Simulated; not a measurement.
**GaPN (quartet): trial inputs and their diagnosis at a displaced geometry (v1)**

3 inputs are run for GaPN (quartet) as typed; the log has to tell whether the result can be used and what must change.

Program: an electronic-structure code, Gaussian basis. Level of theory: the settings change from run to run. These are calculated values, not measurements.

36 further runs of the same task are left out: 15 for a known fault of the program, 9 that didn't finish, 12 set aside as unsound or not needed.

## Step 1: What is computed

The geometry is a PBE0/def2-TZVP stationary point (not a proven minimum) with its atoms shifted at random (size 0.040 Å). No spin-orbit coupling is included. The filled d shell of Ga may be among the frozen orbitals whatever the setting's name suggests; the logs give the count.

3 atoms, charge 0, spin multiplicity 4.

Atoms are counted from 1 here; the program's logs count them from 0.

Bond lengths: Ga1–P2 2.428 Å, Ga1–N3 1.850 Å, P2–N3 1.640 Å. Angles: P2–Ga1–N3 42.5°, Ga1–P2–N3 49.6°, Ga1–N3–P2 88.0°.

Geometry (Å):

```xyz
3
GaNP
Ga   -0.0055    0.0929    0.8312
P    -0.0064    0.2674   -1.5908
N     0.0416   -1.0535   -0.6197
```

## Step 2: Attempt 1

in.yaml reads:

```yaml
crystal:
  periodic: [false, false, false]
  atoms:
    - {symbol: Ga, position_ang: [-0.005530, 0.092852, 0.831184]}
    - {symbol: P, position_ang: [-0.006363, 0.267378, -1.590767]}
    - {symbol: N, position_ang: [0.041601, -1.053468, -0.619747]}
basis:
  gaussian: {orbitals: cc-pVDZ}
magnetization: {spin_polarized: false, initial_magnetization: 3}
correlation: {active_space: {window: {electrons: 5, orbitals: 5}, states: [{multiplicity: 4, weights: [1, 1]}], root: 5}}
```

Run with:

```bash
dft run in.yaml --threads 1 --pin off --events-out ev --progress --plain --max-ram 2393MiB
```

The log of the run:

```text
Error: the active space averages no state 5, counted from zero
```

Wall time 0.03 s (1 thread of Arm Neoverse V2, shared host).

Diagnosis: The run was refused. The root asked for lies beyond the states averaged. To mend it, average more states or name a lower root.

## Step 3: Attempt 2

in.yaml reads:

```yaml
crystal:
  periodic: [false, false, false]
  atoms:
    - {symbol: Ga, position_ang: [-0.005530, 0.092852, 0.831184]}
    - {symbol: P, position_ang: [-0.006363, 0.267378, -1.590767]}
    - {symbol: N, position_ang: [0.041601, -1.053468, -0.619747]}
basis:
  gaussian: {orbitals: cc-pVDZ, fitting: {mean_field: def2-universal-jkfit}}
magnetization: {spin_polarized: false, initial_magnetization: 3}
hamiltonian: {xc: hf}
frozen_core: true
output: {orbitals: {seedname: orbitals}}
```

The command is unchanged.

The log of the run:

```text
Error: YAML parse error: error: line 11 column 1: unknown field `frozen_core`, expected one of crystal, accuracy, basis, kpoints, hamiltonian, magnetization, projection, total_charge, correlation, batch, efield, external_charges, scf, relax, neb, saddle, md, ramp, phonons, dielectric, real_time, elastic, magnetic_configurations, gw, evaluate, workflow, output, checkpoint, execution
  --> <input>:11:1
   |
 9 | magnetization: {spin_polarized: false, initial_magnetization: 3}
10 | hamiltonian: {xc: hf}
11 | frozen_core: true
   | ^ unknown field `frozen_core`, expected one of crystal, accuracy, basis, kpoints, hamiltonian, magnetization, projection, total_charge, correlation, batch, efield, external_charges, scf, relax, neb, saddle, md, ramp, phonons, dielectric, real_time, elastic, magnetic_configurations, gw, evaluate, workflow, output, checkpoint, execution
12 | output: {orbitals: {seedname: orbitals}}
   |
```

It took 0.03 s on 1 thread of Arm Neoverse V2, shared host.

**Diagnosis.** The run was refused. The input holds a key that the program doesn't read here. Fix: remove it or spell it as the reference does.

## Step 4: Attempt 3

in.yaml reads:

```yaml
crystal:
  periodic: [false, false, false]
  atoms:
    - {symbol: Ga, position_ang: [-0.005530, 0.092852, 0.831184]}
    - {symbol: P, position_ang: [-0.006363, 0.267378, -1.590767]}
    - {symbol: N, position_ang: [0.041601, -1.053468, -0.619747]}
basis:
  gaussian: {orbitals: cc-pVDZ}
magnetization: {spin_polarized: true, initial_magnetization: 11}
correlation: {method: mp2, electrons: valence}
scf: {lower_state_search: off}
output: {forces: true}
```

Launched as before.

The log of the run:

```text
Functional definition: HF
  name "HF"
  cite "Fock, Z. Phys. 61, 126 (1930) doi:10.1007/BF01340294"
  parent pbe
  exchange = exact_x
  correlation = 0
these checks for a lower state are left out or cut short: starts, cluster_reference, orbital_swaps, neighbouring_geometries, increment
652 factors; integrals over basis functions are off by at most 9.8e-4 eV
mean field evaluation 1: about -63054.0818 eV, gradient 1.8e1 eV
mean field evaluation 2: about -63054.1048 eV, gradient 1.8e1 eV
mean field evaluation 4: about -63057.0686 eV, gradient 1.9e0 eV
mean field evaluation 8: about -63057.1309 eV, gradient 1.4e-3 eV
mean field -63057.13085794 eV, -2317.3068173710 hartree, gradient 3.8e-6 eV, S^2 35.756960; 0 other end points of the search recorded, 0 dependent functions left out
15 core orbitals not correlated: weight in the atoms' cores, before any rotation towards them, 1.000 or more for the frozen orbitals, at most 0.000 for the correlated occupied ones
reference -63057.13085794 eV, -2317.3068173710 hartree; 17, 6 occupied and 27, 38 virtual orbitals, 652 factors
second order -3.65128298 eV of doubles, -0.00000000 eV of singles
the calculation of the forces begins
Total energy: -63060.78214093 eV, -2317.4409995457 hartree
Atom 0 at    -0.005530     0.092852     0.831184 Å, force    -0.269421     6.192425    14.012612 eV/Å
Atom 1 at    -0.006363     0.267378    -1.590767 Å, force    -0.507748    14.336657   -15.898399 eV/Å
Atom 2 at     0.041601    -1.053468    -0.619747 Å, force     0.777168   -20.529082     1.885787 eV/Å
Dipole moment:     0.026900    -0.582962    -1.959336 e Å
Checks for a lower state left out: starts, cluster_reference, orbital_swaps, neighbouring_geometries, increment
```

Run time: 2.4 s. Hardware: 1 thread of Arm Neoverse V2, shared host.

**Diagnosis.** The run converged, which proves nothing about the input. Far too many unpaired electrons are asked for. Its energy belongs to the state of multiplicity 12, not to the quartet that was meant. Fix: set initial_magnetization to that of the wanted state.

## Step 5: Summary

| attempt | level | ended | cause | time |
| --- | --- | --- | --- | --- |
| 1 | CASSCF(5,5)/cc-pVDZ | refused | the root asked for lies beyond the states averaged | 0.03 s |
| 2 | HF/cc-pVDZ | refused | the input holds a key that the program doesn't read here | 0.03 s |
| 3 | MP2 on UHF/cc-pVDZ | converged | far too many unpaired electrons are asked for | 2.4 s |

2 refused, 1 converged. The input that converges on a wrong geometry or spin is the dangerous one: no error points at it, so geometry and ⟨S²⟩ have to be checked.
